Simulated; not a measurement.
# Sn4As3: one candidate structure, part 3 of 4

Aim: relax Sn4As3 from this start, structure reported for this formula (R-3m, No. 166), and see where it ends.

DFT PBE, scalar-relativistic, plane waves, PAW. Earlier steps stand in the parts before.

## Step 4: Relaxing cell and atoms

Contents of input.yaml:

```yaml
crystal:
  lattice:
    - [2.0783881947, 1.1999579837, 12.2097806822]
    - [-2.0783881947, 1.1999579837, 12.2097806822]
    - [0.0, -2.3999159674, 12.2097806822]
  atoms:
    - { symbol: Sn, position: [0.8651300336, 0.8651300336, 0.8651300336] }
    - { symbol: Sn, position: [0.1348699664, 0.1348699664, 0.1348699664] }
    - { symbol: Sn, position: [0.7105883875, 0.7105883875, 0.7105883875] }
    - { symbol: Sn, position: [0.2894116125, 0.2894116125, 0.2894116125] }
    - { symbol: As, position: [0.0, 0.0, 0.0] }
    - { symbol: As, position: [0.5703841772, 0.5703841772, 0.5703841772] }
    - { symbol: As, position: [0.4296158228, 0.4296158228, 0.4296158228] }
basis:
  ecutwfc: 420
kpoints:
  mp_grid: { grid: [12, 12, 12] }
hamiltonian:
  xc: pbe
scf:
  occupations: { method: gaussian, width: 0.1 }
output:
  forces: true
  stress: true
  eigenvalues: true
relax:
  adjacent_minimum: "off"
  f_tol: 0.01
  max_steps: 80
  cell: { stress_tol: 0.05 }
```

Launch:

```sh
$ dft run input.yaml --threads 1 --pin off --max-ram 2560MiB --backend cpu --events-out ev --progress --plain --runs-dir out
```

The program printed:

```text
Warning: RAYON_NUM_THREADS=1 ignored (pool sized by the plan → 1); use --threads N
basis.fft_grid_basis auto: the FFT boxes are laid along the combinations [[1, 0, -1], [0, 1, -1], [0, 0, 1]] of the cell's own vectors, 4.157, 4.157 and 12.443 Å long. The dense box has 30×30×90 points. Along the cell's own vectors, as sized, it would have 90×90×90, 9.00 times as many. Of the 12 symmetry operations that the crystal satisfies within crystal.symmetry.tolerance (time reversal apart; of a slab, those that keep its plane) the dense box along the cell's own vectors carries 12, and the one as laid loses 8 of those. basis.fft_grid_basis: typed keeps the cell's own vectors: state it where this run's energies or levels are differenced outside the engine with another run's, or held beside a run that keeps those vectors.
Engine: dft, x86_64-unknown-linux-gnu
Pseudopotentials: kind: paw
Pseudopotential: Sn, paw, valence charge 14, recommended cutoff 420 eV (normal), Sn.paw
Pseudopotential: As, paw, valence charge 15, recommended cutoff 420 eV (normal), As.paw
Functional definition: PBE
  parameter kappa = 0.804
  parameter beta = 0.06672455060314922
  exchange = pbe_x(kappa = kappa, mu = beta*pi^2/3)
  correlation = pbe_c(beta = beta)
Crystal: 7 atoms, lattice volume = 182.706 Å³
Basis set: ecut = 420 eV, 3521 PW (Γ), FFT grids on a1−a3, a2−a3, a3, exchange–correlation on 60×60×180 points (8 copies of the dense FFT grid, shifted against one another)
Bands: 61, of which v1, the nominal top of the filled ones, is band 51 counted from 1 (50 counted from 0)
Symmetry: 12 space group operations
Space group: R-3m (ITA 166), of the structure as read, at distance tolerance 5.7e-5 Å
k-points: 189 of 1728
Non-local potential: Sn, projectors of the file, l = 0: 2, l = 1: 2, l = 2: 2, l = 3: 2
Non-local potential: As, projectors of the file, l = 0: 2, l = 1: 2, l = 2: 3, l = 3: 1
PAW form: soft (Blöchl's): semilocal exchange-correlation on the pseudo side does not see the compensation charge
PAW one-centre angular grid: Sn, 590 points (default); XC on 64 Gauss nodes
PAW one-centre angular grid: As, 590 points (default); XC on 64 Gauss nodes
Initial density: superposition of atomic densities (neutral atoms: chi_scale 0, normalization atom), corrected by the library's trained network
Initial wavefunctions: pseudopotential atomic-orbital guess
Functional: x = pbe(κ = 0.804, μ = 0.2195149727645171), c = pbe(β = 0.06672455060314922)
SCF iter   1: F=—  HF=-38665.785784 eV  |F-HF|=—  |Δ(HF+E_count)|=         —  Δρ=1.28e-3  dr2=4.72e-3  ethr=1.77e-3  ⟨swp⟩=6.8  Hψ=44739  notcnv=0  defer=15
preconditioner: auto → Kerker (q_TF=auto, 2.472 Å⁻¹)  [metal: Δε(μ)=0.004 eV  Ē_g=17.372 eV  σ=0.100 eV  W_gap=0.02  n_scr=50 (ndim 8)  ℏωp=23.1 eV  f_vac=0.002  D(μ)=2.58/eV (n_scr^D=6)]
SCF iter   2: F=—  HF=-38665.781983 eV  |F-HF|=—  |Δ(HF+E_count)|=   3.80e-3  Δρ=7.13e-4  dr2=1.56e-3  ethr=4.67e-6  ⟨swp⟩=2.0  Hψ=19783  notcnv=0  defer=22
SCF iter   3: F=—  HF=-38665.781837 eV  |F-HF|=—  |Δ(HF+E_count)|=   1.46e-4  Δρ=3.14e-4  dr2=2.88e-4  ethr=1.55e-6  ⟨swp⟩=2.0  Hψ=17898  notcnv=0  defer=22
SCF iter   4: F=—  HF=-38665.781769 eV  |F-HF|=—  |Δ(HF+E_count)|=   6.80e-5  Δρ=1.40e-4  dr2=5.34e-5  ethr=2.85e-7  ⟨swp⟩=2.0  Hψ=20347  notcnv=0  defer=22
SCF iter   5: F=—  HF=-38665.781775 eV  |F-HF|=—  |Δ(HF+E_count)|=   6.51e-6  Δρ=6.36e-5  dr2=1.03e-5  ethr=5.29e-8  ⟨swp⟩=2.3  Hψ=19154  notcnv=0  defer=22
SCF iter   6: F=—  HF=-38665.781776 eV  |F-HF|=—  |Δ(HF+E_count)|=   8.29e-7  Δρ=2.19e-5  dr2=1.46e-6  ethr=1.02e-8  ⟨swp⟩=2.0  Hψ=20357  notcnv=0  defer=22
SCF iter   7: F=—  HF=-38665.781777 eV  |F-HF|=—  |Δ(HF+E_count)|=   2.63e-7  Δρ=8.63e-6  dr2=2.32e-7  ethr=1.44e-9  ⟨swp⟩=2.0  Hψ=20361  notcnv=0  defer=22
SCF iter   8: F=-38665.781777 eV  HF=-38665.781777 eV  |F-HF|=3.56e-8  |Δ(HF+E_count)|=   1.60e-8  Δρ=3.30e-6  dr2=5.53e-8  ethr=9.90e-11  ⟨swp⟩=9.4  Hψ=50244  notcnv=0
SCF 1 converged in 8 iterations: F = -38665.781777 eV  dr2 = 5.53e-8
relax step   1: F+E_penalty+E_count = -38665.78177655 eV  Δ(F+E_penalty+E_count) = +0.000e0 eV  max|allowed force component| = 5.337e-2 eV/Å  Δτ_max = 0.0000 Å  P = +0.114 GPa  Ω = 182.706 Å³  (8 SCF iters, dr2 threshold 1.00e-7 eV, accepted)
Crystal: 7 atoms, lattice volume = 182.855 Å³
Basis set: ecut = 420 eV, 3515 PW (Γ), FFT grids on a1−a3, a2−a3, a3, exchange–correlation on 60×60×180 points (8 copies of the dense FFT grid, shifted against one another)
Initial density: handed on by an earlier stage of this run
Initial wavefunctions: those handed on with the density
iter 1 solved again at ethr=1.37e-6 eV; its pass at ethr=3.10e-3 eV (dr2=1.39e-3 eV) is discarded
SCF iter   1: F=—  HF=-38665.781156 eV  |F-HF|=—  |Δ(HF+E_count)|=         —  Δρ=9.35e-4  dr2=1.37e-3  ethr=1.37e-6  ⟨swp⟩=2.1  Hψ=61286  notcnv=0
preconditioner: auto → Kerker (q_TF=auto, 2.471 Å⁻¹)  [metal: Δε(μ)=0.010 eV  Ē_g=17.358 eV  σ=0.100 eV  W_gap=0.06  n_scr=50 (ndim 8)  ℏωp=23.1 eV  f_vac=0.001  D(μ)=2.38/eV (n_scr^D=6)]
SCF iter   2: F=—  HF=-38665.781028 eV  |F-HF|=—  |Δ(HF+E_count)|=   1.28e-4  Δρ=5.44e-4  dr2=6.27e-4  ethr=1.35e-6  ⟨swp⟩=1.0  Hψ=11529  notcnv=0
SCF iter   3: F=—  HF=-38665.780969 eV  |F-HF|=—  |Δ(HF+E_count)|=   5.92e-5  Δρ=1.01e-4  dr2=5.64e-5  ethr=6.21e-7  ⟨swp⟩=2.3  Hψ=13603  notcnv=0
SCF iter   4: F=—  HF=-38665.780987 eV  |F-HF|=—  |Δ(HF+E_count)|=   1.80e-5  Δρ=4.30e-5  dr2=5.95e-6  ethr=5.59e-8  ⟨swp⟩=2.0  Hψ=21067  notcnv=0
SCF iter   5: F=—  HF=-38665.780986 eV  |F-HF|=—  |Δ(HF+E_count)|=   6.74e-7  Δρ=1.97e-5  dr2=1.23e-6  ethr=5.89e-9  ⟨swp⟩=2.0  Hψ=21068  notcnv=0
SCF iter   6: F=-38665.780986 eV  HF=-38665.780986 eV  |F-HF|=5.27e-8  |Δ(HF+E_count)|=   7.00e-8  Δρ=9.68e-6  dr2=3.50e-7  ethr=5.17e-10  ⟨swp⟩=6.7  Hψ=50144  notcnv=0
SCF 2 converged in 6 iterations: F = -38665.780986 eV  dr2 = 3.50e-7
relax step   2: F+E_penalty+E_count = -38665.78098602 eV  Δ(F+E_penalty+E_count) = +7.905e-4 eV  max|allowed force component| = 6.974e-2 eV/Å  Δτ_max = 0.0248 Å  P = -0.096 GPa  Ω = 182.855 Å³  energy of the carried Pulay correction = -2.918e-5 eV  (6 SCF iters, dr2 threshold 5.22e-7 eV, rejected (line search))
Crystal: 7 atoms, lattice volume = 182.889 Å³
Basis set: ecut = 420 eV, 3533 PW (Γ), FFT grids on a1−a3, a2−a3, a3, exchange–correlation on 60×60×180 points (8 copies of the dense FFT grid, shifted against one another)
iter 1 solved again at ethr=8.27e-7 eV; its pass at ethr=3.10e-3 eV (dr2=8.35e-4 eV) is discarded
SCF iter   1: F=—  HF=-38665.784263 eV  |F-HF|=—  |Δ(HF+E_count)|=         —  Δρ=6.87e-4  dr2=7.72e-4  ethr=8.27e-7  ⟨swp⟩=3.0  Hψ=55403  notcnv=0
preconditioner: auto → Kerker (q_TF=auto, 2.471 Å⁻¹)  [metal: Δε(μ)=0.005 eV  Ē_g=17.364 eV  σ=0.100 eV  W_gap=0.03  n_scr=50 (ndim 8)  ℏωp=23.1 eV  f_vac=0.002  D(μ)=2.49/eV (n_scr^D=6)]
SCF iter   2: F=—  HF=-38665.784194 eV  |F-HF|=—  |Δ(HF+E_count)|=   6.98e-5  Δρ=3.91e-4  dr2=3.40e-4  ethr=7.64e-7  ⟨swp⟩=1.0  Hψ=11529  notcnv=0
SCF iter   3: F=—  HF=-38665.784163 eV  |F-HF|=—  |Δ(HF+E_count)|=   3.08e-5  Δρ=6.96e-5  dr2=3.40e-5  ethr=3.37e-7  ⟨swp⟩=1.8  Hψ=11965  notcnv=0
SCF iter   4: F=—  HF=-38665.784163 eV  |F-HF|=—  |Δ(HF+E_count)|=   6.87e-7  Δρ=3.52e-5  dr2=4.63e-6  ethr=3.37e-8  ⟨swp⟩=2.0  Hψ=21051  notcnv=0
SCF iter   5: F=—  HF=-38665.784178 eV  |F-HF|=—  |Δ(HF+E_count)|=   1.45e-5  Δρ=1.74e-5  dr2=9.81e-7  ethr=4.58e-9  ⟨swp⟩=2.0  Hψ=21068  notcnv=0
SCF iter   6: F=—  HF=-38665.784178 eV  |F-HF|=—  |Δ(HF+E_count)|=   6.37e-8  Δρ=7.49e-6  dr2=1.71e-7  ethr=9.72e-10  ⟨swp⟩=2.0  Hψ=21066  notcnv=0
SCF iter   7: F=—  HF=-38665.784178 eV  |F-HF|=—  |Δ(HF+E_count)|=   5.13e-8  Δρ=1.82e-6  dr2=1.46e-8  ethr=1.69e-10  ⟨swp⟩=2.0  Hψ=14452  notcnv=0
SCF iter   8: F=—  HF=-38665.784178 eV  |F-HF|=—  |Δ(HF+E_count)|=   5.96e-9  Δρ=6.30e-7  dr2=1.13e-9  ethr=1.45e-11  ⟨swp⟩=2.0  Hψ=15160  notcnv=0
SCF iter   9: F=—  HF=-38665.784178 eV  |F-HF|=—  |Δ(HF+E_count)|=  4.15e-10  Δρ=2.83e-7  dr2=2.88e-10  ethr=1.12e-12  ⟨swp⟩=2.0  Hψ=21071  notcnv=0
SCF iter  10: F=—  HF=-38665.784178 eV  |F-HF|=—  |Δ(HF+E_count)|=  1.38e-10  Δρ=1.50e-7  dr2=9.27e-11  ethr=1.00e-12  ⟨swp⟩=2.1  Hψ=20819  notcnv=0
SCF iter  11: F=-38665.784178 eV  HF=-38665.784178 eV  |F-HF|=2.18e-11  |Δ(HF+E_count)|=  2.91e-11  Δρ=5.43e-8  dr2=9.91e-12  ethr=1.00e-12  ⟨swp⟩=4.6  Hψ=34525  notcnv=0
SCF 3 converged in 11 iterations: F = -38665.784178 eV  dr2 = 9.91e-12
relax step   3: F+E_penalty+E_count = -38665.78417807 eV  Δ(F+E_penalty+E_count) = -2.402e-3 eV  max|allowed force component| = 5.512e-3 eV/Å  Δτ_max = 0.0076 Å  P = +0.008 GPa  Ω = 182.889 Å³  energy of the carried Pulay correction = -3.591e-5 eV  (11 SCF iters, accepted)
Crystal: 7 atoms, lattice volume = 182.908 Å³
Basis set: ecut = 420 eV, 3527 PW (Γ), FFT grids on a1−a3, a2−a3, a3, exchange–correlation on 60×60×180 points (8 copies of the dense FFT grid, shifted against one another)
iter 1 solved again at ethr=5.92e-9 eV; its pass at ethr=3.10e-3 eV (dr2=5.98e-6 eV) is discarded
SCF iter   1: F=—  HF=-38665.784239 eV  |F-HF|=—  |Δ(HF+E_count)|=         —  Δρ=4.10e-5  dr2=4.23e-6  ethr=5.92e-9  ⟨swp⟩=3.0  Hψ=54098  notcnv=0
preconditioner: auto → Kerker (q_TF=auto, 2.471 Å⁻¹)  [metal: Δε(μ)=0.001 eV  Ē_g=17.363 eV  σ=0.100 eV  W_gap=0.01  n_scr=50 (ndim 8)  ℏωp=23.1 eV  f_vac=0.001  D(μ)=2.46/eV (n_scr^D=6)]
SCF iter   2: F=—  HF=-38665.784243 eV  |F-HF|=—  |Δ(HF+E_count)|=   4.14e-6  Δρ=2.66e-5  dr2=2.23e-6  ethr=4.19e-9  ⟨swp⟩=1.0  Hψ=11529  notcnv=0
SCF iter   3: F=—  HF=-38665.784243 eV  |F-HF|=—  |Δ(HF+E_count)|=   3.39e-7  Δρ=5.64e-6  dr2=1.68e-7  ethr=2.20e-9  ⟨swp⟩=2.0  Hψ=14449  notcnv=0
SCF iter   4: F=—  HF=-38665.784243 eV  |F-HF|=—  |Δ(HF+E_count)|=   1.23e-8  Δρ=2.97e-6  dr2=4.15e-8  ethr=1.66e-10  ⟨swp⟩=2.0  Hψ=21065  notcnv=0
SCF iter   5: F=-38665.784243 eV  HF=-38665.784243 eV  |F-HF|=2.12e-9  |Δ(HF+E_count)|=   6.00e-9  Δρ=1.29e-6  dr2=8.07e-9  ethr=1.31e-11  ⟨swp⟩=5.7  Hψ=44635  notcnv=0
SCF 4 converged in 5 iterations: F = -38665.784243 eV  dr2 = 8.07e-9
relax step   4: F+E_penalty+E_count = -38665.78424278 eV  Δ(F+E_penalty+E_count) = -6.471e-5 eV  max|allowed force component| = 1.545e-3 eV/Å  Δτ_max = 0.0007 Å  P = +0.001 GPa  Ω = 182.908 Å³  energy of the carried Pulay correction = -3.966e-5 eV  (5 SCF iters, dr2 threshold 1.33e-8 eV, accepted)
Initial wavefunctions: pseudopotential atomic-orbital guess (no wavefunctions were taken with the density)
iter 1 solved again at ethr=2.39e-7 eV; its pass at ethr=3.10e-3 eV (dr2=2.41e-4 eV) is discarded
SCF iter   1: F=—  HF=-38665.784266 eV  |F-HF|=—  |Δ(HF+E_count)|=         —  Δρ=7.80e-6  dr2=1.99e-8  ethr=2.39e-7  ⟨swp⟩=3.0  Hψ=69777  notcnv=0
eigensolver tolerance schedule: the retry pair's looser diagonalisation over-reported the residual by 12134.15 of it (diagonalisation noise at 14.62 of the residual, at the tolerance the schedule requests for it); recorded, not acted on — ethr = c·dr2/N_el stays at c = 1.0e-1
SCF iter   2: F=—  HF=-38665.784283 eV  |F-HF|=—  |Δ(HF+E_count)|=   1.74e-5  Δρ=4.10e-6  dr2=8.70e-9  ethr=1.97e-11  ⟨swp⟩=3.9  Hψ=27877  notcnv=0
SCF iter   3: F=—  HF=-38665.784283 eV  |F-HF|=—  |Δ(HF+E_count)|=   1.46e-7  Δρ=1.77e-6  dr2=3.46e-9  ethr=8.61e-12  ⟨swp⟩=1.9  Hψ=14731  notcnv=0
SCF iter   4: F=—  HF=-38665.784283 eV  |F-HF|=—  |Δ(HF+E_count)|=   2.70e-8  Δρ=3.43e-7  dr2=6.73e-10  ethr=3.42e-12  ⟨swp⟩=2.0  Hψ=14429  notcnv=0
SCF iter   5: F=—  HF=-38665.784283 eV  |F-HF|=—  |Δ(HF+E_count)|=  5.09e-10  Δρ=1.84e-7  dr2=2.23e-10  ethr=1.00e-12  ⟨swp⟩=2.0  Hψ=14113  notcnv=0
SCF iter   6: F=-38665.784283 eV  HF=-38665.784283 eV  |F-HF|=0.00e0  |Δ(HF+E_count)|=  5.82e-11  Δρ=6.12e-8  dr2=1.97e-11  ethr=1.00e-12  ⟨swp⟩=4.4  Hψ=45703  notcnv=0
SCF 5 converged in 6 iterations: F = -38665.784283 eV  dr2 = 1.97e-11
relax step   5: F+E_penalty+E_count = -38665.78428338 eV  Δ(F+E_penalty+E_count) = -4.060e-5 eV  max|allowed force component| = 1.559e-3 eV/Å  Δτ_max = 0.0000 Å  P = +0.001 GPa  Ω = 182.908 Å³  stress off target by 4.57e-3 GPa  SCF on the basis re-selected at this cell (its energy is not comparable with the rows above)  (6 SCF iters)
basis re-selected at this cell: Δ(F+E_penalty+E_count) = -4.060e-5 eV, ΔP = -0.000 GPa vs the last step (what re-selecting the basis moved, of the pressure what is left beyond the Pulay correction that the steps carried, after the strain that the cell walked since its last selection, with what the two solves' SCF thresholds leave and, on support functions, any second-order correction that the steps lacked; it is no measure of the basis error at this ecutwfc). This SCF's stress stands 4.57e-3 GPa from its target on what of the cell is left free (relax.cell.stress_tol is 5.00e-2 GPa) and its largest allowed force component is 1.56e-3 eV/Å (relax.f_tol is 1.00e-2 eV/Å): within both
SCF converged after 6 iterations
Free energy (F): -38665.784283 eV
Harris-Foulkes:  -38665.784283 eV  (|F-HF|=0.00e0)
Internal energy: -38665.771969 eV  (E = F + TS)
E sigma→0 (E₀):  -38665.778126 eV
Entropy (-TS):   -0.012314 eV (-1.759 meV/atom)
Fermi energy:    9.781185 eV
--- Per-component energies (eV) ---
  E_band       = -1091.842348
  E_kinetic    = 1051.017551
  E_local      = -8960.725223  (includes V_loc(G=0)·N_el)
  E_nonlocal   = -2142.139710
  E_hartree    = 5149.422171
  E_xc         = -1767.842397
  E_vxc        = -621.326804  (∫ρ·V_xc dr)
  E_paw        = -22046.275856  (= ΣΔE_a)
  E_vpaw       = -717.512464  (= ΣTr[D̂ρ^β])
  E_aug_tail   = 0.000021  (compensation charges beyond the density's cutoff)
  E_ewald      = -9949.228526
  E_smearing   = -0.012314  (= −TS)
  E_closure    = 0.000000  (closes the sum)
  Σ components = -38665.784283   (vs F -38665.784283, Δ=0.00e0)
--- Forces (eV/Å), atoms counted from 1 ---
  atom   1  Sn    -0.00000000     0.00000000     0.00138624
  atom   2  Sn     0.00000000    -0.00000000    -0.00138624
  atom   3  Sn     0.00000000    -0.00000000    -0.00063295
  atom   4  Sn    -0.00000000     0.00000000     0.00063295
  atom   5  As     0.00000000     0.00000000    -0.00000000
  atom   6  As     0.00000000     0.00000000    -0.00155903
  atom   7  As    -0.00000000     0.00000000     0.00155903
  max |Σ_I F_I| component: 9.25e-18 eV/Å
--- Stress (GPa, compression-positive) ---
       -0.001319       0.000000      -0.000000
        0.000000      -0.001319      -0.000000
       -0.000000      -0.000000       0.004572
  P = ⅓ Tr σ = 0.0006 GPa (0.006 kbar)
--- Band table (eV; the first three rows and the last of 189) ---
  k-point 0: bands = ["-25.6342", "-25.6342", "-25.6342", "-25.6342", "-25.6312", "-25.6312", "-25.6265", "-25.6265", "-25.6265", "-25.6265", "-25.6109", "-25.6109", "-25.6091", "-25.5995", "-25.5995", "-11.7795", "-11.7795", "-11.7712", "-11.7712", "-11.7660", "-11.7659", "-11.7659", "-11.7655", "-11.7534", "-11.7534", "-11.6924", "-11.6924", "-11.6500", "-11.6500", "-11.6390", "-11.6058", "-11.6058", "-11.5953", "-11.5796", "-11.5796", "-2.7629", "-2.1747", "-1.8977", "1.9835", "2.0508", "5.3723", "5.6611", "8.7163", "8.7163", "8.8287", "8.8287", "8.9260", "8.9260", "9.5157", "9.6388", "10.2656", "11.1134", "11.1134", "11.8221", "12.5232", "12.5232", "12.5488", "12.5488", "12.6655", "12.9572", "14.7594"]
  k-point 1: bands = ["-25.6343", "-25.6343", "-25.6342", "-25.6342", "-25.6312", "-25.6312", "-25.6265", "-25.6265", "-25.6265", "-25.6265", "-25.6109", "-25.6109", "-25.6091", "-25.5995", "-25.5994", "-11.7806", "-11.7786", "-11.7719", "-11.7705", "-11.7674", "-11.7656", "-11.7655", "-11.7635", "-11.7539", "-11.7532", "-11.6924", "-11.6918", "-11.6504", "-11.6481", "-11.6371", "-11.6068", "-11.6064", "-11.5969", "-11.5797", "-11.5791", "-2.6945", "-2.1138", "-1.8332", "1.9955", "2.1535", "5.1967", "5.5402", "8.0379", "8.2979", "8.4305", "8.4389", "8.6844", "8.9426", "9.9414", "10.1022", "10.2711", "11.0894", "11.3208", "11.3993", "11.9822", "12.0442", "12.8900", "13.2102", "13.4034", "13.8883", "14.1339"]
  k-point 2: bands = ["-25.6343", "-25.6343", "-25.6342", "-25.6342", "-25.6311", "-25.6311", "-25.6265", "-25.6265", "-25.6263", "-25.6263", "-25.6110", "-25.6109", "-25.6090", "-25.5995", "-25.5993", "-11.7838", "-11.7767", "-11.7741", "-11.7692", "-11.7689", "-11.7641", "-11.7635", "-11.7607", "-11.7547", "-11.7524", "-11.6920", "-11.6901", "-11.6517", "-11.6431", "-11.6316", "-11.6111", "-11.6077", "-11.6002", "-11.5800", "-11.5780", "-2.4921", "-1.9353", "-1.6470", "2.1081", "2.3517", "4.7080", "5.1058", "6.8823", "7.7687", "7.9997", "8.2198", "8.2661", "8.8577", "9.0986", "9.5388", "10.3094", "11.3333", "11.6370", "11.9758", "12.0491", "12.1591", "12.6496", "13.5973", "14.0356", "14.2771", "14.3902"]
  k-point 188: bands = ["-25.6342", "-25.6342", "-25.6342", "-25.6342", "-25.6312", "-25.6312", "-25.6265", "-25.6265", "-25.6265", "-25.6265", "-25.6109", "-25.6109", "-25.6092", "-25.5995", "-25.5995", "-11.7796", "-11.7796", "-11.7712", "-11.7712", "-11.7660", "-11.7659", "-11.7659", "-11.7655", "-11.7534", "-11.7534", "-11.6924", "-11.6924", "-11.6500", "-11.6500", "-11.6390", "-11.6058", "-11.6058", "-11.5953", "-11.5796", "-11.5796", "-2.6875", "-2.4113", "-1.6891", "1.2941", "3.4573", "3.8002", "6.7377", "8.7221", "8.7221", "8.8224", "8.8260", "8.8260", "8.9183", "8.9183", "10.0549", "10.2618", "11.3707", "11.3707", "11.6587", "11.6587", "11.8384", "12.3381", "13.7169", "13.7546", "13.7546", "14.0846"]
--- Relaxed structure (4 steps of the walk, 3 accepted, 1 SCFs on fresh bases) ---
  F+E_penalty+E_count = -38665.78428338 eV   max|allowed force component| = 1.559e-3 eV/Å   (the final SCF, on the basis selected at the relaxed cell)
  cell:  # Å, volume = 182.9085 Å³
    - [2.0732570770725434, 1.1969955315471292, 12.283917767966848]
    - [-2.0732570770725434, 1.1969955315471292, 12.283917767966848]
    - [-8.943228861331484e-35, -2.3939910630942585, 12.283917767966848]
  atoms:
    - { symbol: Sn, position: [0.8649493918392461, 0.8649493918392461, 0.8649493918392461] }
    - { symbol: Sn, position: [0.13505060816075382, 0.13505060816075382, 0.13505060816075382] }
    - { symbol: Sn, position: [0.7108163200307198, 0.7108163200307198, 0.7108163200307198] }
    - { symbol: Sn, position: [0.28918367996928, 0.28918367996928, 0.28918367996928] }
    - { symbol: As, position: [-1.9028108940554496e-20, -1.9028108940554523e-20, -1.9028108940554487e-20] }
    - { symbol: As, position: [0.5703831883731335, 0.5703831883731335, 0.5703831883731335] }
    - { symbol: As, position: [0.4296168116268664, 0.4296168116268664, 0.4296168116268664] }
```

Wall time 9.4 min (1 thread of Intel Xeon Platinum 8375C at 2.90GHz (Ice Lake), shared host); peak memory 1.5 GiB.

Step by step:

```csv
step,E - E(step 1) (eV/cell),largest force component (eV/Å),pressure (GPa),volume (Å³)
1,0.0000,0.0534,0.11,182.71
2,0.0008,0.0697,-0.10,182.85
3,-0.0024,0.0055,0.01,182.89
4,-0.0025,0.0015,0.00,182.91
5,-0.0025,0.0016,0.00,182.91
```

Step 1 is the start. Step 5 repeats the geometry before it on a plane-wave basis chosen anew for that cell, so its energy need not be comparable with the rows above. Step 2 was tried and not accepted.

Lengths and angles in the start's conventional setting:

|  | before | after | change |
| --- | --- | --- | --- |
| a (Å) | 4.157 | 4.147 | -0.2 % |
| b (Å) | 4.157 | 4.147 | -0.2 % |
| c (Å) | 36.629 | 36.852 | +0.6 % |
| volume (Å³/atom) | 26.10 | 26.13 | +0.1 % |
| shortest distance (Å) | 2.785 | 2.788 | +0.1 % |
| space group (0.01 Å) | R-3m | R-3m | same |

The run keeps the 12 symmetry operations of the start, so it could not have lowered the symmetry.

(Part 3 of 4 ends here.)
